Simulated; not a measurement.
# ScBr3: from a guess to a relaxed structure, part 2 of 2

The task: take a trial cell of ScBr3 to zero force and stress.

DFT PBE, scalar-relativistic, plane waves, PAW. Earlier steps stand in the parts before.

**4. Relaxation on the finer mesh**

The end of the coarse run is made exact in the group found at a tolerance of 0.06 Å and reduced to its primitive cell.

The input, input.yaml:

```yaml
crystal:
  lattice:
    - [-2.2667991389, 2.2667991389, 6.6597570404]
    - [2.2667991389, -2.2667991389, 6.6597570404]
    - [2.2667991389, 2.2667991389, -6.6597570404]
  atoms:
    - { symbol: Sc, position: [0.1037401733, 0.1037401733, 0.0] }
    - { symbol: Br, position: [0.4851530592, 0.4851530592, 0.0] }
    - { symbol: Br, position: [0.7055533838, 0.2055533838, 0.5] }
    - { symbol: Br, position: [0.2055533838, 0.7055533838, 0.5] }
basis:
  ecutwfc: 420
kpoints:
  mp_grid: { grid: [8, 8, 8] }
hamiltonian:
  xc: pbe
scf:
  occupations: { method: gaussian, width: 0.02 }
output:
  forces: true
  stress: true
  eigenvalues: true
  write_density: true
  write_potential: true
  elf: true
  volumetric_format: npy
relax:
  adjacent_minimum: "off"
  f_tol: 0.01
  max_steps: 80
  cell: { stress_tol: 0.05 }
```

Run with:

```sh
$ dft run input.yaml --threads 1 --pin off --max-ram 2560MiB --backend cpu --events-out ev --progress --plain --runs-dir out
```

Standard output, cut to the lines that bear on the results:

```text
Warning: RAYON_NUM_THREADS=1 ignored (pool sized by the plan → 1); use --threads N
[...]
Pseudopotentials: kind: paw
Pseudopotential: Sc, paw, valence charge 11, recommended cutoff 420 eV (normal), Sc.paw
Pseudopotential: Br, paw, valence charge 7, recommended cutoff 420 eV (normal), Br.paw
Functional definition: PBE
[...]
Crystal: 4 atoms, lattice volume = 136.881 Å³
Basis set: ecut = 420 eV, 2679 PW (Γ), exchange–correlation on 100×100×100 points (8 copies of the dense FFT grid, shifted against one another)
Bands: 20, of which v1, the nominal top of the filled ones, is band 16 counted from 1 (15 counted from 0)
Symmetry: 8 space group operations
Space group: I4mm (ITA 107), of the structure as read, at distance tolerance 5.2e-5 Å
k-points: 59 of 512 (time reversal used)
[...]
  k-point 0: bands = ["-47.9371", "-26.6337", "-26.4415", "-26.4415", "-12.3331", "-10.9453", "-10.4579", "-1.4073", "-1.4073", "-1.0823", "0.4548", "1.3779", "1.3779", "2.1350", "2.3003", "2.3003", "4.0707", "4.1555", "5.3610", "5.3610"]
[...]
--- Relaxed structure (2 steps of the walk, 2 accepted, 1 SCFs on fresh bases) ---
  F+E_penalty+E_count = -10489.94918352 eV   max|allowed force component| = 7.119e-3 eV/Å   (the final SCF, on the basis selected at the relaxed cell)
  cell:  # Å, volume = 136.9135 Å³
    - [-2.2667845550120846, 2.2667845550120846, 6.661404828032145]
    - [2.2667845550120846, -2.2667845550120846, 6.661404828032145]
    - [2.2667845550120846, 2.2667845550120846, -6.661404828032145]
  atoms:
    - { symbol: Sc, position: [0.10380759832295035, 0.10380759832295035, -1.7225116743620554e-35] }
    - { symbol: Br, position: [0.4853854620405352, 0.4853854620405352, -4.916554182932468e-34] }
    - { symbol: Br, position: [0.7054034698682571, 0.20540346986825717, 0.49999999999999994] }
    - { symbol: Br, position: [0.20540346986825717, 0.7054034698682571, 0.49999999999999994] }
```

Wall time 1.8 min (1 thread of Intel Xeon at 2.50GHz (Skylake/Cascade Lake), shared host); peak memory 0.52 GiB.

The steps of the relaxation:

| step | E - E(step 1) (eV/cell) | largest force component (eV/Å) | pressure (GPa) | volume (Å³) |
| --- | --- | --- | --- | --- |
| 1 | 0.0000 | 0.0144 | -0.03 | 136.88 |
| 2 | -0.0001 | 0.0072 | 0.01 | 136.91 |
| 3 | -0.0001 | 0.0071 | 0.01 | 136.91 |

Step 1 is the start. Step 3 repeats the geometry before it on a plane-wave basis chosen anew for that cell, so its energy need not be comparable with the rows above.

Lengths and angles in the start's conventional setting:

|  | before | after | change |
| --- | --- | --- | --- |
| a (Å) | 4.534 | 4.534 | 0.0 % |
| b (Å) | 4.534 | 4.534 | 0.0 % |
| c (Å) | 13.320 | 13.323 | 0.0 % |
| volume (Å³/atom) | 34.22 | 34.23 | 0.0 % |
| shortest distance (Å) | 2.641 | 2.640 | -0.1 % |
| space group (0.01 Å) | I4mm | I4mm | same |

Forces and stress were held to the start's 8 operations: a distortion of lower symmetry was not tested.

Axes a, b and c in the maps are those of this run's conventional cell (a, b, c = 4.534, 4.534, 13.323 Å).

Density in a lattice plane of the grid's cell (edges 4.53 and 13.32 Å, at 0.000 of the third edge), which holds Sc and Br.

Ten even steps from '0' (0.00 e/Å³) to '9' (7.33 e/Å³):
```
00000000
00000000
00000000
00000000
00011100
00010100
00001000
00000000
10000000
01000001
11000001
00000000
00000000
00000000
00011100
00010100
31011101
94000004
20000000
00000000
```
Columns run along the first of these edges and rows up along the second, over one cell in 8 and 20 even steps from the bottom left corner. Atoms in the plane (fractional): Sc at (0.00, 0.10), Br at (0.00, 0.49), Br at (0.50, 0.71), Br at (0.50, 0.21).

ELF in the same plane.

Ten even steps from ' ' (0.00) to '@' (0.90):
```
                
                
        ..      
    ==%%@@%%==  
  ..%%@@**@@%%..
  ..@@##  ##@@..
    **@@%%@@**  
==::  --**--  ::
@@@@**..    **@@
  **%%--  --%%**
==@@%%--  --%%@@
@@@@++      ++@@
--..    ..    ..
    ::##@@##::  
  ..##@@**@@##..
  ..%%**  **%%..
%%++++@@%%@@++++
  %%..++**++..%%
##++          ++
                
```
Columns run along the first of these edges and rows up along the second, over one cell in 8 and 20 even steps from the bottom left corner. Atoms in the plane (fractional): Sc at (0.00, 0.10), Br at (0.00, 0.49), Br at (0.50, 0.71), Br at (0.50, 0.21).

Both are smooth fields of the valence electrons: close to the nuclei they are not physical.

The highest ELF values outside the cores: 0.92 in the shell around Br, 0.8 Å from Br; 0.92 beside Br, off the lines to its neighbours, 0.9 Å from Br.

**5. Relaxing again on a mesh for the new cell**

The input, input.yaml:

```yaml
crystal:
  lattice:
    - [-2.266784555, 2.266784555, 6.661404828]
    - [2.266784555, -2.266784555, 6.661404828]
    - [2.266784555, 2.266784555, -6.661404828]
  atoms:
    - { symbol: Sc, position: [0.1038075983, 0.1038075983, 0.0] }
    - { symbol: Br, position: [0.485385462, 0.485385462, 0.0] }
    - { symbol: Br, position: [0.7054034699, 0.2054034699, 0.5] }
    - { symbol: Br, position: [0.2054034699, 0.7054034699, 0.5] }
basis:
  ecutwfc: 420
kpoints:
  mp_grid: { grid: [12, 12, 12] }
hamiltonian:
  xc: pbe
scf:
  occupations: { method: gaussian, width: 0.02 }
output:
  forces: true
  stress: true
  eigenvalues: true
relax:
  adjacent_minimum: "off"
  f_tol: 0.01
  max_steps: 80
  cell: { stress_tol: 0.05 }
```

Run with:

```sh
$ dft run input.yaml --threads 1 --pin off --max-ram 2560MiB --backend cpu --events-out ev --progress --plain --runs-dir out
```

Standard output:

```text
Warning: RAYON_NUM_THREADS=1 ignored (pool sized by the plan → 1); use --threads N
basis.fft_grid_basis auto: the FFT boxes are laid along the combinations [[1, 0, 1], [0, 1, 1], [0, 0, 1]] of the cell's own vectors, 4.534, 4.534 and 7.393 Å long. The dense box has 32×32×50 points. Along the cell's own vectors, as sized, it would have 50×50×50, 2.44 times as many. Of the 8 symmetry operations that the crystal satisfies within crystal.symmetry.tolerance (time reversal apart; of a slab, those that keep its plane) the dense box along the cell's own vectors carries 8, and the one as laid loses 6 of those. basis.fft_grid_basis: typed keeps the cell's own vectors: state it where this run's energies or levels are differenced outside the engine with another run's, or held beside a run that keeps those vectors.
Engine: dft, x86_64-unknown-linux-gnu
Pseudopotentials: kind: paw
Pseudopotential: Sc, paw, valence charge 11, recommended cutoff 420 eV (normal), Sc.paw
Pseudopotential: Br, paw, valence charge 7, recommended cutoff 420 eV (normal), Br.paw
Functional definition: PBE
  parameter kappa = 0.804
  parameter beta = 0.06672455060314922
  exchange = pbe_x(kappa = kappa, mu = beta*pi^2/3)
  correlation = pbe_c(beta = beta)
Crystal: 4 atoms, lattice volume = 136.914 Å³
Basis set: ecut = 420 eV, 2679 PW (Γ), FFT grids on a1+a3, a2+a3, a3, exchange–correlation on 64×64×100 points (8 copies of the dense FFT grid, shifted against one another)
Bands: 20, of which v1, the nominal top of the filled ones, is band 16 counted from 1 (15 counted from 0)
Symmetry: 8 space group operations
Space group: I4mm (ITA 107), of the structure as read, at distance tolerance 5.2e-5 Å
k-points: 163 of 1728 (time reversal used)
Non-local potential: Sc, projectors of the file, l = 0: 3, l = 1: 2, l = 2: 3, l = 3: 1
Non-local potential: Br, projectors of the file, l = 0: 2, l = 1: 2, l = 2: 2
PAW form: soft (Blöchl's): semilocal exchange-correlation on the pseudo side does not see the compensation charge
PAW one-centre angular grid: Sc, 590 points (default); XC on 64 Gauss nodes
PAW one-centre angular grid: Br, 110 points (default); XC on 64 Gauss nodes
Initial density: superposition of atomic densities (neutral atoms: chi_scale 0, normalization atom), corrected by the library's trained network
Initial wavefunctions: pseudopotential atomic-orbital guess
Functional: x = pbe(κ = 0.804, μ = 0.2195149727645171), c = pbe(β = 0.06672455060314922)
SCF iter   1: F=—  HF=-10489.961279 eV  |F-HF|=—  |Δ(HF+E_count)|=         —  Δρ=4.00e-3  dr2=6.85e-2  ethr=1.77e-3  ⟨swp⟩=6.9  Hψ=18153  notcnv=0
preconditioner: auto → Resta (q_TF=auto, 2.141 Å⁻¹)  ε∞=5.8  [insulator: Δε(μ)=0.797 eV  Ē_g=7.085 eV  σ=0.020 eV  W_gap=1.00  n_scr=24 (ndim 8)  ℏωp=15.5 eV  f_vac=0.131  D(μ)=0.00/eV (n_scr^D=0)  ε∞_Penn≈5.8]
SCF iter   2: F=—  HF=-10489.950650 eV  |F-HF|=—  |Δ(HF+E_count)|=   1.06e-2  Δρ=1.84e-3  dr2=8.58e-3  ethr=2.14e-4  ⟨swp⟩=2.0  Hψ=5247  notcnv=0
SCF iter   3: F=—  HF=-10489.949526 eV  |F-HF|=—  |Δ(HF+E_count)|=   1.12e-3  Δρ=7.64e-4  dr2=2.90e-3  ethr=2.68e-5  ⟨swp⟩=2.1  Hψ=5042  notcnv=0
SCF iter   4: F=—  HF=-10489.949129 eV  |F-HF|=—  |Δ(HF+E_count)|=   3.97e-4  Δρ=2.88e-4  dr2=3.14e-4  ethr=9.05e-6  ⟨swp⟩=2.0  Hψ=4684  notcnv=0
SCF iter   5: F=—  HF=-10489.949130 eV  |F-HF|=—  |Δ(HF+E_count)|=   1.43e-6  Δρ=9.46e-5  dr2=2.17e-5  ethr=9.82e-7  ⟨swp⟩=2.2  Hψ=4588  notcnv=0
SCF iter   6: F=—  HF=-10489.949183 eV  |F-HF|=—  |Δ(HF+E_count)|=   5.22e-5  Δρ=2.57e-5  dr2=1.38e-6  ethr=6.77e-8  ⟨swp⟩=2.0  Hψ=4718  notcnv=0
SCF iter   7: F=-10489.949186 eV  HF=-10489.949186 eV  |F-HF|=2.59e-7  |Δ(HF+E_count)|=   3.02e-6  Δρ=6.39e-6  dr2=8.08e-8  ethr=3.13e-10  ⟨swp⟩=4.0  Hψ=15699  notcnv=0
SCF 1 converged in 7 iterations: F = -10489.949186 eV  dr2 = 8.08e-8
relax step   1: F+E_penalty+E_count = -10489.94918588 eV  Δ(F+E_penalty+E_count) = +0.000e0 eV  max|allowed force component| = 6.992e-3 eV/Å  Δτ_max = 0.0000 Å  P = +0.012 GPa  Ω = 136.914 Å³  (7 SCF iters, dr2 threshold 1.00e-7 eV, accepted)
Initial density: handed on by an earlier stage of this run
Initial wavefunctions: pseudopotential atomic-orbital guess (no wavefunctions were taken with the density)
iter 1 solved again at ethr=1.48e-7 eV; its pass at ethr=3.10e-3 eV (dr2=4.73e-5 eV) is discarded
SCF iter   1: F=—  HF=-10489.949150 eV  |F-HF|=—  |Δ(HF+E_count)|=         —  Δρ=6.50e-6  dr2=8.21e-8  ethr=1.48e-7  ⟨swp⟩=4.2  Hψ=28626  notcnv=0
preconditioner: auto → Resta (q_TF=auto, 2.141 Å⁻¹)  ε∞=6.0  [insulator: Δε(μ)=0.582 eV  Ē_g=6.975 eV  σ=0.020 eV  W_gap=1.00  n_scr=24 (ndim 8)  ℏωp=15.5 eV  f_vac=0.127  D(μ)=0.00/eV (n_scr^D=0)  ε∞_Penn≈6.0]
SCF iter   2: F=—  HF=-10489.949186 eV  |F-HF|=—  |Δ(HF+E_count)|=   3.58e-5  Δρ=4.28e-6  dr2=4.03e-8  ethr=2.56e-10  ⟨swp⟩=2.8  Hψ=6367  notcnv=0
SCF iter   3: F=—  HF=-10489.949186 eV  |F-HF|=—  |Δ(HF+E_count)|=   1.41e-7  Δρ=3.18e-6  dr2=2.65e-8  ethr=1.26e-10  ⟨swp⟩=2.0  Hψ=4743  notcnv=0
SCF iter   4: F=—  HF=-10489.949186 eV  |F-HF|=—  |Δ(HF+E_count)|=   1.33e-8  Δρ=5.81e-7  dr2=5.95e-10  ethr=8.30e-11  ⟨swp⟩=2.0  Hψ=4586  notcnv=0
SCF iter   5: F=—  HF=-10489.949186 eV  |F-HF|=—  |Δ(HF+E_count)|=  3.13e-10  Δρ=1.98e-7  dr2=1.38e-10  ethr=1.86e-12  ⟨swp⟩=2.1  Hψ=4837  notcnv=0
SCF iter   6: F=-10489.949186 eV  HF=-10489.949186 eV  |F-HF|=7.28e-12  |Δ(HF+E_count)|=  8.00e-11  Δρ=6.99e-8  dr2=1.89e-11  ethr=1.00e-12  ⟨swp⟩=5.0  Hψ=12237  notcnv=0
SCF 2 converged in 6 iterations: F = -10489.949186 eV  dr2 = 1.89e-11
relax step   2: F+E_penalty+E_count = -10489.94918591 eV  Δ(F+E_penalty+E_count) = -3.777e-8 eV  max|allowed force component| = 7.118e-3 eV/Å  Δτ_max = 0.0000 Å  P = +0.011 GPa  Ω = 136.914 Å³  stress off target by 2.74e-2 GPa  SCF on the basis re-selected at this cell (its energy is not comparable with the rows above)  (6 SCF iters)
basis re-selected at this cell: Δ(F+E_penalty+E_count) = -3.777e-8 eV, ΔP = -0.000 GPa vs the last step (what re-selecting the basis moved, of the pressure what is left beyond the Pulay correction that the steps carried, after the strain that the cell walked since its last selection, with what the two solves' SCF thresholds leave and, on support functions, any second-order correction that the steps lacked; it is no measure of the basis error at this ecutwfc). This SCF's stress stands 2.74e-2 GPa from its target on what of the cell is left free (relax.cell.stress_tol is 5.00e-2 GPa) and its largest allowed force component is 7.12e-3 eV/Å (relax.f_tol is 1.00e-2 eV/Å): within both
SCF converged after 6 iterations
Free energy (F): -10489.949186 eV
Harris-Foulkes:  -10489.949186 eV  (|F-HF|=7.28e-12)
Internal energy: -10489.949186 eV  (E = F + TS)
E sigma→0 (E₀):  -10489.949186 eV
Fermi energy:    3.657501 eV
--- Per-component energies (eV) ---
  E_band       = -313.055331
  E_kinetic    = 659.398190
  E_local      = -2200.299705  (includes V_loc(G=0)·N_el)
  E_nonlocal   = 291.853850
  E_hartree    = 762.372664
  E_xc         = -897.314072
  E_vxc        = -439.121675  (∫ρ·V_xc dr)
  E_paw        = -7694.625436  (= ΣΔE_a)
  E_vpaw       = -149.631363  (= ΣTr[D̂ρ^β])
  E_aug_tail   = 0.000010  (compensation charges beyond the density's cutoff)
  E_ewald      = -1411.334687
  E_smearing   = -0.000000  (= −TS)
  E_closure    = 0.000000  (closes the sum)
  Σ components = -10489.949186   (vs F -10489.949186, Δ=0.00e0)
--- Forces (eV/Å), atoms counted from 1 ---
  atom   1  Sc     0.00000000     0.00000000    -0.00711676
  atom   2  Br    -0.00000000    -0.00000000     0.00580430
  atom   3  Br    -0.00000000     0.00000000     0.00065789
  atom   4  Br     0.00000000     0.00000000     0.00065789
  max |Σ_I F_I| component: 3.33e-6 eV/Å
--- Stress (GPa, compression-positive) ---
        0.003559      -0.000000      -0.000000
       -0.000000       0.003559       0.000000
       -0.000000       0.000000       0.027370
  P = ⅓ Tr σ = 0.0115 GPa (0.115 kbar)
--- Band table (eV; the first three rows and the last of 163) ---
  k-point 0: bands = ["-47.9371", "-26.6336", "-26.4415", "-26.4415", "-12.3331", "-10.9453", "-10.4579", "-1.4073", "-1.4073", "-1.0823", "0.4548", "1.3779", "1.3779", "2.1350", "2.3003", "2.3003", "4.0707", "4.1555", "5.3611", "5.3611"]
  k-point 1: bands = ["-47.9371", "-26.6334", "-26.4423", "-26.4423", "-12.2885", "-10.9930", "-10.4533", "-1.4705", "-1.2372", "-1.0199", "0.4048", "1.2489", "1.4026", "1.8726", "2.1896", "2.3215", "4.1785", "4.1976", "5.1285", "5.3062"]
  k-point 2: bands = ["-47.9370", "-26.6327", "-26.4445", "-26.4445", "-12.1628", "-11.1179", "-10.4414", "-1.6415", "-0.8415", "-0.7699", "0.2966", "0.6992", "1.3760", "1.4389", "2.1493", "2.3937", "4.1364", "4.4093", "4.8728", "5.1378"]
  k-point 162: bands = ["-47.9371", "-26.6336", "-26.4415", "-26.4415", "-12.3244", "-10.9456", "-10.4763", "-1.4116", "-1.4116", "-0.8421", "0.4740", "1.3853", "1.3853", "1.6056", "2.3083", "2.3083", "4.0598", "4.0718", "5.3939", "5.3939"]
--- Relaxed structure (1 steps of the walk, 1 accepted, 1 SCFs on fresh bases) ---
  F+E_penalty+E_count = -10489.94918591 eV   max|allowed force component| = 7.118e-3 eV/Å   (the final SCF, on the basis selected at the relaxed cell)
  cell:  # Å, volume = 136.9135 Å³
    - [-2.266784555, 2.266784555, 6.661404828]
    - [2.266784555, -2.266784555, 6.661404828]
    - [2.266784555, 2.266784555, -6.661404828]
  atoms:
    - { symbol: Sc, position: [0.10380759830000001, 0.10380759830000001, 0.0] }
    - { symbol: Br, position: [0.48538546200000005, 0.48538546200000005, 0.0] }
    - { symbol: Br, position: [0.7054034699, 0.20540346990000002, 0.5] }
    - { symbol: Br, position: [0.20540346990000002, 0.7054034699, 0.5] }
```

Run time: 2.9 min. Hardware: 1 thread of Intel Xeon at 2.50GHz (Skylake/Cascade Lake), shared host; peak memory 0.68 GiB.

The steps of the relaxation:

| step | E - E(step 1) (eV/cell) | largest force component (eV/Å) | pressure (GPa) | volume (Å³) |
| --- | --- | --- | --- | --- |
| 1 | 0.0000 | 0.0070 | 0.01 | 136.91 |
| 2 | 0.0000 | 0.0071 | 0.01 | 136.91 |

Step 1 is the start. Step 2 repeats the geometry before it on a plane-wave basis chosen anew for that cell, so its energy need not be comparable with the rows above.

Lengths and angles in the start's conventional setting:

|  | before | after | change |
| --- | --- | --- | --- |
| a (Å) | 4.534 | 4.534 | 0.0 % |
| b (Å) | 4.534 | 4.534 | 0.0 % |
| c (Å) | 13.323 | 13.323 | 0.0 % |
| volume (Å³/atom) | 34.23 | 34.23 | 0.0 % |
| shortest distance (Å) | 2.640 | 2.640 | 0.0 % |
| space group (0.01 Å) | I4mm | I4mm | same |

The run keeps the 8 symmetry operations of the start, so it could not have lowered the symmetry.

**6. Variant: ecutwfc 550 eV, hubbard.sites [{species: Sc, l: d, u_eff: 6.0}], hubbard.double_counting amf, lower_state_search light**

input.yaml: that of step 5 with these lines changed.

```diff
@@ -11,3 +11,3 @@
 basis:
-  ecutwfc: 420
+  ecutwfc: "550 eV"
 kpoints:
@@ -16,12 +16,9 @@
   xc: pbe
+  hubbard: { sites: [{ species: Sc, l: d, u_eff: 6.0 }], double_counting: amf }
 scf:
   occupations: { method: gaussian, width: 0.02 }
+  lower_state_search: light
 output:
   forces: true
+  eigenvalues: true
   stress: true
-  eigenvalues: true
-relax:
-  adjacent_minimum: "off"
-  f_tol: 0.01
-  max_steps: 80
-  cell: { stress_tol: 0.05 }
```

Run with:

```sh
$ dft run input.yaml --threads 1 --pin off --max-ram 2560MiB --backend cpu --events-out ev --progress --plain --runs-dir out
```

Standard output, cut to the lines that bear on the results:

```text
Warning: RAYON_NUM_THREADS=1 ignored (pool sized by the plan → 1); use --threads N
[...]
Sc: projections on atomic orbitals take those of the free atom [Ne] 3s2 3p6 3d1 4s2, of charge +0.00 (hamiltonian.pseudopotentials.projection_atoms); the dataset's partial waves leave at most 3.7e-7 of an orbital's norm unspanned inside its sphere
Br: projections on atomic orbitals take those of the free atom [Ar 3d10] 4s2 4p5, of charge +0.00 (hamiltonian.pseudopotentials.projection_atoms); the dataset's partial waves leave at most 2.8e-6 of an orbital's norm unspanned inside its sphere
[...]
Pseudopotentials: kind: paw
Pseudopotential: Sc, paw, valence charge 11, recommended cutoff 420 eV (normal), Sc.paw
Pseudopotential: Br, paw, valence charge 7, recommended cutoff 420 eV (normal), Br.paw
Functional definition: PBE
[...]
Crystal: 4 atoms, lattice volume = 136.914 Å³
[...]
SCF converged after 12 iterations
Free energy (F): -10490.074131 eV
[...]
E sigma→0 (E₀):  -10490.074131 eV
Fermi energy:    3.741893 eV
[...]
DFT+U double counting: amf (around mean field; hamiltonian.hubbard.double_counting)
--- Forces (eV/Å), atoms counted from 1 ---
  atom   1  Sc     0.00000000     0.00000000    -0.04149670
  atom   2  Br    -0.00000000    -0.00000000     0.00952790
  atom   3  Br    -0.00000000    -0.00000000     0.01610947
  atom   4  Br     0.00000000    -0.00000000     0.01610947
[...]
--- Stress (GPa, compression-positive) ---
       -0.040309       0.000000      -0.000000
        0.000000      -0.040309      -0.000000
       -0.000000       0.000000       0.024031
  P = ⅓ Tr σ = -0.0189 GPa (-0.189 kbar)
--- Band table (eV; the first three rows and the last of 163) ---
  k-point 0: bands = ["-47.7907", "-26.5354", "-26.2831", "-26.2831", "-12.3802", "-11.0316", "-10.4240", "-1.4536", "-1.4536", "-1.0445", "0.2603", "1.4009", "1.4009", "2.1508", "2.2695", "2.2695", "4.5040", "4.6838", "5.2333", "5.3797"]
[...]
Occupation matrices written to <dir>
```

It took 2.9 min on 1 thread of Intel Xeon at 2.50GHz (Skylake/Cascade Lake), shared host; peak memory 1.1 GiB.

```tsv
run	ending	energy change	pressure (GPa)	gap (eV)	force (eV/Å)	cycles	time
step 5	converged	0	0.0	0.58	0.01	-	2.9 min
variant	converged	-31.2 meV/atom (Hubbard term changed: no physical gain or loss)	0.0	0.83	0.04	12	2.9 min
```

The U term adds an energy of its own, so the shift says nothing about which run is better.

**7. Outcome**

What follows sums up all 2 parts. Changes of volume or cell count from the first structure of part 1.

```
                              quantity                                                                       value
symmetry at the end (tolerance 0.02 Å)                                                  space group I4mm (No. 107)
                     conventional cell  a = 4.534 Å, b = 4.534 Å, c = 13.323 Å, α = 90.00°, β = 90.00°, γ = 90.00°
                                volume                                                               34.23 Å³/atom
              energy over the elements                                                               -1.15 eV/atom
                       gap on the mesh                                                                     0.58 eV
```

The symmetry goes from space group Fmm2 (No. 42) to space group I4mm (No. 107), and the volume per atom grows by 4.5 % from the first guess. A negative formation energy is needed for stability but isn't enough; other structures and compounds were not set against it here. No finished test with a distortion of lower symmetry is shown, so the end may be a saddle point.
